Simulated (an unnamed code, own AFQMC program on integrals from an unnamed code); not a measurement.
# MnO+ (singlet): quantum Monte Carlo beside coupled cluster, def2-TZVP

Aim: compute MnO+ (singlet) with auxiliary-field quantum Monte Carlo on the same integrals as coupled cluster, and set the energies side by side.

The runs use the unnamed code, Gaussian basis, and an in-house AFQMC program on its integrals; all values are calculated; def2-TZVP, frozen cores.

Plan: PBE (unrestricted); CCSD(T) on RHF; CCSDT(Q) on RHF; CCSD(T) on RHF; r2SCAN (unrestricted); PBE0 (unrestricted); B3LYP (unrestricted); CCSD(T) on RHF; wB97M-V (unrestricted); B2PLYP (unrestricted); Phaseless AFQMC, CISD trial on RHF; Phaseless AFQMC, single-determinant trial on RHF; UHF; CCSD(T) on UHF; Phaseless AFQMC, CISD trial on UHF; Phaseless AFQMC, single-determinant trial on UHF.

3 further runs of the same task are left out: 1 for a known fault of the program, 2 that didn't finish.

**1. What is computed**

The geometry is a PBE0/def2-TZVP stationary point (not a proven minimum).

2 atoms, charge 1, spin multiplicity 1.

Atoms are counted from 1 here; the program's logs count them from 0.

Bond lengths: Mn1–O2 1.478 Å.

**2. PBE (unrestricted)**

in.yaml

```yaml
crystal:
  periodic: [false, false, false]
  atoms:
    - {symbol: Mn, position_ang: [0.000000, 0.000000, 0.000000]}
    - {symbol: O, position_ang: [0.000000, 0.000000, 1.477800]}
basis:
  gaussian: {orbitals: def2-TZVP}
total_charge: 1
magnetization: {spin_polarized: true, initial_magnetization: 0}
hamiltonian: {xc: {name: PBE}}
output: {orbitals: {seedname: orbitals}}
```

Started as:

```sh
$ dft run in.yaml --threads 1 --pin off --events-out ev --progress --plain --max-ram 5632MiB --backend cpu
```

What it wrote:

```text
Functional definition: PBE
  name "PBE"
  cite "Perdew, Burke & Ernzerhof, Phys. Rev. Lett. 77, 3865 (1996) doi:10.1103/PhysRevLett.77.3865"
  parent pbe
  parameter kappa = 0.804
  parameter beta = 0.06672455060314922
  exchange = pbe_x(kappa = kappa, mu = beta*pi^2/3)
  correlation = pbe_c(beta = beta)
593 factors; their error is unknown
mean field evaluation 1: about -33333.1337 eV, gradient 7.5e1 eV
mean field evaluation 2: about -33242.7502 eV, gradient 1.6e2 eV
mean field evaluation 4: about -33218.2628 eV, gradient 2.3e2 eV
mean field evaluation 8: about -33337.6396 eV, gradient 4.5e1 eV
mean field evaluation 16: about -33348.4133 eV, gradient 2.1e0 eV
mean field evaluation 32: about -33139.8042 eV, gradient 1.2e2 eV
mean field evaluation 64: about -33339.3867 eV, gradient 5.5e1 eV
mean field evaluation 96: about -33348.8870 eV, gradient 2.0e-1 eV
mean field evaluation 128: about -33343.6836 eV, gradient 4.1e1 eV
mean field evaluation 160: about -33347.4894 eV, gradient 9.5e-1 eV
mean field evaluation 192: about -33345.0257 eV, gradient 1.0e-1 eV
mean field evaluation 224: about -33349.3111 eV, gradient 7.7e-1 eV
mean field evaluation 256: about -33348.2485 eV, gradient 7.3e0 eV
mean field evaluation 288: about -33347.6586 eV, gradient 6.4e0 eV
mean field evaluation 320: about -33348.4202 eV, gradient 4.0e0 eV
mean field evaluation 352: about -33349.3175 eV, gradient 3.2e-5 eV
mean field -33349.31748792 eV, -1225.5648127017 hartree, gradient 9.2e-6 eV, S^2 1.505232; 20 other end points of the search recorded, 0 dependent functions left out
reference -33349.31751823 eV, -1225.5648138156 hartree; 16, 16 occupied and 60, 60 virtual orbitals, 593 factors
Total energy: -33349.31751823 eV, -1225.5648138156 hartree
```

It took 21 s on 1 thread of AMD EPYC 7R13 (Zen 3), shared host; peak memory 1.8 GiB.

From the report: ⟨S²⟩ of the determinant 1.505 (pure singlet: 0.00). The determinant is far from a pure spin state, so its energy mixes those of several spin states (harmless only where they are near-degenerate, as at dissociation).

**3. CCSD(T) on RHF**

in.yaml

```yaml
crystal:
  periodic: [false, false, false]
  atoms:
    - {symbol: Mn, position_ang: [0.000000, 0.000000, 0.000000]}
    - {symbol: O, position_ang: [0.000000, 0.000000, 1.477800]}
basis:
  gaussian: {orbitals: def2-TZVP}
total_charge: 1
magnetization: {spin_polarized: false}
correlation: {method: ccsd_t, electrons: outside_noble_gas, hamiltonian_folder: ham}
```

Started as:

```sh
$ dft run in.yaml --threads 1 --pin off --events-out ev --progress --plain --max-ram 16896MiB --backend cuda --devices 0, --max-vram 18GiB
```

What it wrote, cut to the lines that bear on the results:

```text
Functional definition: HF
  name "HF"
  cite "Fock, Z. Phys. 61, 126 (1930) doi:10.1007/BF01340294"
  parent pbe
[...]
635 factors; integrals over basis functions are off by at most 1.0e-3 eV
[...]
mean field -33310.30696859 eV, -1224.1312025588 hartree, gradient 2.4e-6 eV, S^2 0.000000; 14 other end points of the search recorded, 0 dependent functions left out; unrestricted orbitals would lower it
[...]
determinant -33310.30696859 eV, -1224.1312025588 hartree, with singles and doubles -33323.05617520 eV, -1224.5997272598 hartree
determinant -33309.56128945 eV, -1224.1037993557 hartree, with singles and doubles -33321.94115275 eV, -1224.5587509405 hartree
determinant -33309.40045970 eV, -1224.0978889713 hartree, with singles and doubles -33322.89753846 eV, -1224.5938974672 hartree
[...]
determinant -33304.29256729 eV, -1223.9101773875 hartree, with singles and doubles -33316.63993263 eV, -1224.3639346946 hartree
determinant -33310.30696859 eV, -1224.1312025588 hartree, with singles and doubles -33323.06051993 eV, -1224.5998869258 hartree
determinant -33309.40045970 eV, -1224.0978889713 hartree, with singles and doubles -33322.87314316 eV, -1224.5930009563 hartree
[...]
unrestricted determinant -33312.98491491 eV, -1224.2296152708 hartree, S^2 2.5433
10 core orbitals not correlated: weight in the atoms' cores, before any rotation towards them, 0.993 or more for the frozen orbitals, at most 0.005 for the correlated occupied ones
reference -33309.40045970 eV, -1224.0978889713 hartree; 6, 6 occupied and 60, 60 virtual orbitals, 635 factors
second order -14.81533173 eV of doubles, -0.00000000 eV of singles
cycle   1  -13.47267699 eV  change    6.5e-6 eV  update   2.6e-6
perturbative correction -1.45175034 eV, -0.0533508411 hartree
Total energy: -33324.32488704 eV, -1224.6463515599 hartree
```

Run time: 25 s. Hardware: 1 × NVIDIA H100 80GB HBM3 with 1 thread of AMD EPYC 7R13 (Zen 3), shared host; peak host memory 1.8 GiB.

From the report: correlation -14.9244 eV; T1 0.064; largest double amplitude 0.07.

This run also writes the integrals to the folder ham.

**4. CCSDT(Q) on RHF**

Changes to in.yaml since step 3:

```diff
@@ -9,2 +9,2 @@
 magnetization: {spin_polarized: false}
-correlation: {method: ccsd_t, electrons: outside_noble_gas, hamiltonian_folder: ham}
+correlation: {method: ccsdt_q, electrons: outside_noble_gas}
```

Same command.

What it wrote, cut to the lines that bear on the results:

```text
Functional definition: HF
  name "HF"
  cite "Fock, Z. Phys. 61, 126 (1930) doi:10.1007/BF01340294"
  parent pbe
[...]
1087 factors; integrals over basis functions are off by at most 1.6e-7 eV
[...]
mean field -33310.30699302 eV, -1224.1312034564 hartree, gradient 2.4e-6 eV, S^2 0.000000; 15 other end points of the search recorded, 0 dependent functions left out; unrestricted orbitals would lower it
[...]
determinant -33310.30699302 eV, -1224.1312034564 hartree, with singles and doubles -33323.05621966 eV, -1224.5997288936 hartree
determinant -33309.56131097 eV, -1224.1038001465 hartree, with singles and doubles -33321.94119077 eV, -1224.5587523380 hartree
determinant -33309.40050014 eV, -1224.0978904576 hartree, with singles and doubles -33322.89758790 eV, -1224.5938992841 hartree
[...]
determinant -33304.29258183 eV, -1223.9101779218 hartree, with singles and doubles -33316.63994874 eV, -1224.3639352867 hartree
determinant -33310.30699302 eV, -1224.1312034564 hartree, with singles and doubles -33323.06055834 eV, -1224.5998883372 hartree
determinant -33309.40050014 eV, -1224.0978904576 hartree, with singles and doubles -33322.87318705 eV, -1224.5930025694 hartree
[...]
unrestricted determinant -33312.98494594 eV, -1224.2296164111 hartree, S^2 2.5433
10 core orbitals not correlated: weight in the atoms' cores, before any rotation towards them, 0.993 or more for the frozen orbitals, at most 0.005 for the correlated occupied ones
reference -33309.40050014 eV, -1224.0978904576 hartree; 6, 6 occupied and 60, 60 virtual orbitals, 1087 factors
second order -14.81534398 eV of doubles, -0.00000000 eV of singles
cycle   1  -10.63235661 eV  change     4.2e0 eV  update   4.2e-1
[...]
cycle  43  -15.00687294 eV  change   -3.0e-7 eV  update   1.4e-7
perturbative correction -0.23779755 eV, -0.0087388988 hartree
Total energy: -33324.64517063 eV, -1224.6581217649 hartree
```

Run time: 27 s. Hardware: 1 × NVIDIA H100 80GB HBM3 with 1 thread of AMD EPYC 7R13 (Zen 3), shared host; peak host memory 1.8 GiB.

From the report: correlation -15.2447 eV; T1 0.066; largest double amplitude 0.09.

**5. CCSD(T) on RHF**

in.yaml

```yaml
crystal:
  periodic: [false, false, false]
  atoms:
    - {symbol: Mn, position_ang: [0.000000, 0.000000, 0.000000]}
    - {symbol: O, position_ang: [0.000000, 0.000000, 1.477800]}
basis:
  gaussian: {orbitals: def2-TZVPP}
total_charge: 1
magnetization: {spin_polarized: false}
correlation: {method: ccsd_t, electrons: outside_noble_gas}
```

The command is unchanged.

What it wrote, cut to the lines that bear on the results:

```text
Functional definition: HF
  name "HF"
  cite "Fock, Z. Phys. 61, 126 (1930) doi:10.1007/BF01340294"
  parent pbe
[...]
666 factors; integrals over basis functions are off by at most 9.7e-4 eV
[...]
mean field -33310.43036458 eV, -1224.1357372777 hartree, gradient 1.7e-6 eV, S^2 0.000000; 13 other end points of the search recorded, 0 dependent functions left out; unrestricted orbitals would lower it
[...]
determinant -33310.43036458 eV, -1224.1357372777 hartree, with singles and doubles -33323.83032108 eV, -1224.6281765964 hartree
determinant -33309.66727330 eV, -1224.1076941904 hartree, with singles and doubles -33322.66966429 eV, -1224.5855232461 hartree
determinant -33309.55755612 eV, -1224.1036621584 hartree, with singles and doubles -33323.76702696 eV, -1224.6258505803 hartree
determinant -33309.49523536 eV, -1224.1013719129 hartree, with singles and doubles -33322.64352927 eV, -1224.5845628018 hartree
determinant -33308.36693518 eV, -1224.0599076460 hartree, with singles and doubles -33322.05457669 eV, -1224.5629191935 hartree
determinant -33310.43036458 eV, -1224.1357372777 hartree, with singles and doubles -33323.79774247 eV, -1224.6269793543 hartree
determinant -33309.55755612 eV, -1224.1036621584 hartree, with singles and doubles -33323.64357756 eV, -1224.6213138986 hartree
[...]
unrestricted determinant -33313.20606222 eV, -1224.2377422844 hartree, S^2 2.5495
10 core orbitals not correlated: weight in the atoms' cores, before any rotation towards them, 0.993 or more for the frozen orbitals, at most 0.005 for the correlated occupied ones
reference -33309.55755612 eV, -1224.1036621584 hartree; 6, 6 occupied and 79, 79 virtual orbitals, 666 factors
second order -15.51615328 eV of doubles, -0.00000000 eV of singles
cycle   1  -14.08600742 eV  change    1.4e-5 eV  update   5.1e-6
perturbative correction -1.48682756 eV, -0.0546399051 hartree
Total energy: -33325.13039110 eV, -1224.6759532882 hartree
```

Wall time 29 s (1 × NVIDIA H100 80GB HBM3 with 1 thread of AMD EPYC 7R13 (Zen 3), shared host); peak host memory 1.8 GiB.

From the report: correlation -15.5728 eV; T1 0.066; largest double amplitude 0.07.

**6. r2SCAN (unrestricted)**

in.yaml

```yaml
crystal:
  periodic: [false, false, false]
  atoms:
    - {symbol: Mn, position_ang: [0.000000, 0.000000, 0.000000]}
    - {symbol: O, position_ang: [0.000000, 0.000000, 1.477800]}
basis:
  gaussian: {orbitals: def2-TZVP}
total_charge: 1
magnetization: {spin_polarized: true, initial_magnetization: 0}
hamiltonian: {xc: {name: r2SCAN}}
```

Started as:

```sh
$ dft run in.yaml --threads 1 --pin off --events-out ev --progress --plain --max-ram 5632MiB --backend cpu
```

What it wrote, cut to the lines that bear on the results:

```text
Functional definition: r2SCAN
  name "r2SCAN"
  cite "Furness, Kaplan, Ning, Perdew & Sun, J. Phys. Chem. Lett. 11, 8208 (2020) doi:10.1021/acs.jpclett.0c02405"
  cite "Furness, Kaplan, Ning, Perdew & Sun, J. Phys. Chem. Lett. 11, 9248 (2020) doi:10.1021/acs.jpclett.0c03077"
  parent r2scan
[...]
593 factors; their error is unknown
[...]
mean field -33355.79457260 eV, -1225.8028411734 hartree, gradient 2.3e-5 eV, S^2 1.660710; 27 other end points of the search recorded, 0 dependent functions left out
reference -33355.79458346 eV, -1225.8028415725 hartree; 16, 16 occupied and 60, 60 virtual orbitals, 593 factors
Total energy: -33355.79458346 eV, -1225.8028415725 hartree
```

Run time: 64 s. Hardware: 1 thread of AMD EPYC 7R13 (Zen 3), shared host; peak memory 1.8 GiB.

From the report: ⟨S²⟩ of the determinant 1.661 (pure singlet: 0.00). The determinant is far from a pure spin state, so its energy mixes those of several spin states (harmless only where they are near-degenerate, as at dissociation).

**7. PBE0 (unrestricted)**

Changes to in.yaml since step 6:

```diff
@@ -9,2 +9,3 @@
 magnetization: {spin_polarized: true, initial_magnetization: 0}
-hamiltonian: {xc: {name: r2SCAN}}
+hamiltonian: {xc: {name: PBE0}}
+output: {orbitals: {seedname: orbitals}}
```

Same command.

What it wrote, cut to the lines that bear on the results:

```text
Functional definition: PBE0
  name "PBE0"
  cite "Adamo & Barone, J. Chem. Phys. 110, 6158 (1999) doi:10.1063/1.478522"
  cite "Perdew, Burke & Ernzerhof, Phys. Rev. Lett. 77, 3865 (1996) doi:10.1103/PhysRevLett.77.3865"
  parent pbe
[...]
661 factors; their error is unknown
[...]
mean field -33348.66128886 eV, -1225.5406978311 hartree, gradient 6.1e-6 eV, S^2 1.624358; 21 other end points of the search recorded, 0 dependent functions left out
reference -33348.66131216 eV, -1225.5406986872 hartree; 16, 16 occupied and 60, 60 virtual orbitals, 661 factors
Total energy: -33348.66131216 eV, -1225.5406986872 hartree
```

Wall time 32 s (1 thread of AMD EPYC 7R13 (Zen 3), shared host); peak memory 1.8 GiB.

From the report: ⟨S²⟩ of the determinant 1.624 (pure singlet: 0.00). The determinant is far from a pure spin state, so its energy mixes those of several spin states (harmless only where they are near-degenerate, as at dissociation).

**8. B3LYP (unrestricted)**

Changes to in.yaml since step 7:

```diff
@@ -9,3 +9,2 @@
 magnetization: {spin_polarized: true, initial_magnetization: 0}
-hamiltonian: {xc: {name: PBE0}}
-output: {orbitals: {seedname: orbitals}}
+hamiltonian: {xc: {name: B3LYP}}
```

Same command.

What it wrote, cut to the lines that bear on the results:

```text
Functional definition: B3LYP
  name "B3LYP"
  cite "Stephens, Devlin, Chabalowski & Frisch, J. Phys. Chem. 98, 11623 (1994) doi:10.1021/j100096a001"
  cite "Becke, Phys. Rev. A 38, 3098 (1988) doi:10.1103/PhysRevA.38.3098"
  cite "Lee, Yang & Parr, Phys. Rev. B 37, 785 (1988) doi:10.1103/PhysRevB.37.785"
  cite "Vosko, Wilk & Nusair, Can. J. Phys. 58, 1200 (1980) doi:10.1139/p80-159"
[...]
638 factors; their error is unknown
[...]
mean field -33357.63142634 eV, -1225.8703443034 hartree, gradient 7.7e-6 eV, S^2 1.582974; 23 other end points of the search recorded, 0 dependent functions left out
reference -33357.63160032 eV, -1225.8703506971 hartree; 16, 16 occupied and 60, 60 virtual orbitals, 638 factors
Total energy: -33357.63160032 eV, -1225.8703506971 hartree
```

Run time: 39 s. Hardware: 1 thread of AMD EPYC 7R13 (Zen 3), shared host; peak memory 1.8 GiB.

From the report: ⟨S²⟩ of the determinant 1.583 (pure singlet: 0.00). The determinant is far from a pure spin state, so its energy mixes those of several spin states (harmless only where they are near-degenerate, as at dissociation).

**9. CCSD(T) on RHF**

in.yaml

```yaml
crystal:
  periodic: [false, false, false]
  atoms:
    - {symbol: Mn, position_ang: [0.000000, 0.000000, 0.000000]}
    - {symbol: O, position_ang: [0.000000, 0.000000, 1.477800]}
basis:
  gaussian: {orbitals: "def2-QZVPP.json"}
total_charge: 1
magnetization: {spin_polarized: false}
correlation: {method: ccsd_t, electrons: outside_noble_gas}
```

Started as:

```sh
$ dft run in.yaml --threads 1 --pin off --events-out ev --progress --plain --max-ram 16896MiB --backend cuda --devices 0, --max-vram 18GiB
```

What it wrote, cut to the lines that bear on the results:

```text
Functional definition: HF
  name "HF"
  cite "Fock, Z. Phys. 61, 126 (1930) doi:10.1007/BF01340294"
  parent pbe
[...]
1064 factors; integrals over basis functions are off by at most 8.0e-4 eV
[...]
mean field -33311.15808899 eV, -1224.1624806566 hartree, gradient 5.2e-6 eV, S^2 0.000000; 11 other end points of the search recorded, 0 dependent functions left out; unrestricted orbitals would lower it
[...]
determinant -33311.15808899 eV, -1224.1624806566 hartree, with singles and doubles -33325.25907726 eV, -1224.6806824173 hartree
determinant -33310.39700521 eV, -1224.1345113436 hartree, with singles and doubles -33324.11934029 eV, -1224.6387978564 hartree
determinant -33310.28166728 eV, -1224.1302727528 hartree, with singles and doubles -33325.21029893 eV, -1224.6788898468 hartree
determinant -33310.22539538 eV, -1224.1282047985 hartree, with singles and doubles -33324.09240082 eV, -1224.6378078490 hartree
determinant -33309.09659385 eV, -1224.0867221073 hartree, with singles and doubles -33323.47590441 eV, -1224.6151520237 hartree
determinant -33311.15808899 eV, -1224.1624806566 hartree, with singles and doubles -33325.15028040 eV, -1224.6766842064 hartree
determinant -33310.28166728 eV, -1224.1302727528 hartree, with singles and doubles -33324.99898861 eV, -1224.6711243358 hartree
[...]
unrestricted determinant -33313.95196996 eV, -1224.2651538883 hartree, S^2 2.5521
10 core orbitals not correlated: weight in the atoms' cores, before any rotation towards them, 0.993 or more for the frozen orbitals, at most 0.005 for the correlated occupied ones
reference -33310.28166728 eV, -1224.1302727528 hartree; 6, 6 occupied and 141, 141 virtual orbitals, 1064 factors
second order -16.24725221 eV of doubles, -0.00000000 eV of singles
cycle   1  -14.71732113 eV  change    2.0e-7 eV  update   4.7e-6
perturbative correction -1.56049841 eV, -0.0573472590 hartree
Total energy: -33326.55948683 eV, -1224.7284715876 hartree
```

Run time: 90 s. Hardware: 1 × NVIDIA H100 80GB HBM3 with 1 thread of AMD EPYC 7R13 (Zen 3), shared host; peak host memory 1.8 GiB.

From the report: correlation -16.2778 eV; T1 0.065; largest double amplitude 0.07.

**10. wB97M-V (unrestricted)**

in.yaml

```yaml
crystal:
  periodic: [false, false, false]
  atoms:
    - {symbol: Mn, position_ang: [0.000000, 0.000000, 0.000000]}
    - {symbol: O, position_ang: [0.000000, 0.000000, 1.477800]}
basis:
  gaussian: {orbitals: def2-TZVP}
total_charge: 1
magnetization: {spin_polarized: true, initial_magnetization: 0}
hamiltonian: {xc: {name: wB97M-V}}
output: {orbitals: {seedname: orbitals}}
```

Started as:

```sh
$ dft run in.yaml --threads 1 --pin off --events-out ev --progress --plain --max-ram 5632MiB --backend cpu
```

What it wrote, cut to the lines that bear on the results:

```text
Functional definition: wB97M-V
  name "wB97M-V"
  cite "Mardirossian & Head-Gordon, J. Chem. Phys. 144, 214110 (2016) doi:10.1063/1.4952647"
  cite "Becke, J. Chem. Phys. 107, 8554 (1997) doi:10.1063/1.475007"
  cite "Vydrov & Van Voorhis, J. Chem. Phys. 133, 244103 (2010) doi:10.1063/1.3521275"
  # Of w^i u^j: cxij and so on, Table III.
[...]
  gx(w, u) = 1 - cx + cx01*u + cx10*w
  gss(w, u) = css00 + css04*u^4 + css10*w + css20*w^2 + css43*w^4*u^3
  gos(w, u) = cos00 + cos10*w + (cos20 + cos21*u)*w^2 + (cos60 + cos61*u)*w^6
[...]
      + integral(e_c_pw_mod_opposite_spin*gos(b97_w_opposite, b97_u_opposite)) + vv10(b, c)
623 factors; their error is unknown
103 factors; integrals over basis functions are off by at most 7.7e-5 eV
[...]
mean field -33354.15635944 eV, -1225.7426379504 hartree, gradient 7.1e-6 eV, S^2 1.529755; 23 other end points of the search recorded, 0 dependent functions left out
reference -33354.15639512 eV, -1225.7426392613 hartree; 16, 16 occupied and 60, 60 virtual orbitals, 623 factors
Total energy: -33354.15639512 eV, -1225.7426392613 hartree
```

Run time: 2.9 min. Hardware: 1 thread of AMD EPYC 7R13 (Zen 3), shared host; peak memory 1.8 GiB.

From the report: ⟨S²⟩ of the determinant 1.530 (pure singlet: 0.00). The determinant is far from a pure spin state, so its energy mixes those of several spin states (harmless only where they are near-degenerate, as at dissociation).

**11. B2PLYP (unrestricted)**

Changes to in.yaml since step 10:

```diff
@@ -9,3 +9,3 @@
 magnetization: {spin_polarized: true, initial_magnetization: 0}
-hamiltonian: {xc: {name: wB97M-V}}
-output: {orbitals: {seedname: orbitals}}
+hamiltonian: {xc: {name: B2PLYP}}
+correlation: {electrons: outside_noble_gas}
```

Same command.

What it wrote, cut to the lines that bear on the results:

```text
Functional definition: B2PLYP
  name "B2PLYP"
  cite "Grimme, J. Chem. Phys. 124, 034108 (2006) doi:10.1063/1.2148954"
  cite "Becke, Phys. Rev. A 38, 3098 (1988) doi:10.1103/PhysRevA.38.3098"
  cite "Lee, Yang & Parr, Phys. Rev. B 37, 785 (1988) doi:10.1103/PhysRevB.37.785"
[...]
635 factors; integrals over basis functions are off by at most 1.0e-3 eV
[...]
mean field -33343.50594176 eV, -1225.3512423196 hartree, gradient 2.8e-6 eV, S^2 1.882660; 23 other end points of the search recorded, 0 dependent functions left out
10 core orbitals not correlated: weight in the atoms' cores, before any rotation towards them, 0.994 or more for the frozen orbitals, at most 0.004 for the correlated occupied ones
reference -33343.50604944 eV, -1225.3512462766 hartree; 6, 6 occupied and 60, 60 virtual orbitals, 635 factors
second order -17.40976715 eV of doubles, -0.00000000 eV of singles
Total energy: -33348.20668657 eV, -1225.5239915049 hartree
```

It took 45 s on 1 thread of AMD EPYC 7R13 (Zen 3), shared host; peak memory 1.8 GiB.

From the report: ⟨S²⟩ of the determinant 1.883 (pure singlet: 0.00). The determinant is far from a pure spin state, so its energy mixes those of several spin states (harmless only where they are near-degenerate, as at dissociation).

(Part 1 of 2 ends here.)
